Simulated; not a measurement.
## ZrIn: convergence with smearing width

Input of the first run (smearing width 0.3 eV); the others differ in this setting and in those tied to it:

File input.yaml:

```yaml
crystal:
  lattice:
    - [1.6183000722, 0.9343259823, 5.1215826104]
    - [-1.6183000722, 0.9343259823, 5.1215826104]
    - [0.0, -1.8686519646, 5.1215826104]
  atoms:
    - { symbol: In, position: [-0.004659, -0.005552, 0.014151] }
    - { symbol: Zr, position: [0.505526, 0.487882, 0.510727] }
hamiltonian:
  xc: pbesol
  pseudopotentials: { kind: paw }
kpoints:
  mp_grid: { grid: [7, 7, 7] }
scf:
  occupations: { method: gaussian, width: 0.3 }
output:
  forces: true
  stress: true
  eigenvalues: true
```

Potentials or basis: built-in PAW.

The run is started by

```console
$ dft run input.yaml --threads 2 --pin off --max-ram 5632MiB --backend cpu --events-out ev --progress --plain --runs-dir out
```

The cell isn't the ideal one: atoms moved at random, drawn with an rms of 0.05 Å.

The cell comes from a database or a generator and needn't be the stable form of this composition.

Hardware: 2 threads of Arm Neoverse V2, with other jobs on the host.

Question: The values tried are 0.3 eV, 0.2 eV, 0.15 eV, 0.1 eV, 0.05 eV, 0.025 eV, 0.01 eV, 0.005 eV, loosest first. From which on does the energy stay within 1 meV/atom of the tightest run that finished?

Answer: From 0.15 eV on.

```
smearing width  energy less the tightest run, at zero smearing (meV/atom)  pressure (GPa)  SCF cycles  CPU time (s)  peak memory (GiB)
        0.3 eV                                                      -4.21           -3.98           6            12               0.44
        0.2 eV                                                      -1.49           -4.04           6            11               0.43
       0.15 eV                                                      -0.64           -4.05           6            11               0.43
        0.1 eV                                                      -0.27           -4.07           6            11               0.43
       0.05 eV                                                      -0.08           -4.09           6            12               0.43
      0.025 eV                                                      -0.03           -4.11           6            11               0.43
       0.01 eV                                                      -0.02           -4.11           6            12               0.44
      0.005 eV                                                       0.00           -4.11           8            13               0.44
```

Against the tightest run, the pressure stays within 0.1 GPa from 0.2 eV on. Narrower smearing needs a denser k mesh, so at a fixed mesh the narrowest width isn't the most accurate. The tightest run that finished is the yardstick and may itself not be fully converged.

Caveat, for the tightest run too: the PAW data sets come from PBE, with cores solved anew for the run's functional, which leaves a small shift of forces and pressure.
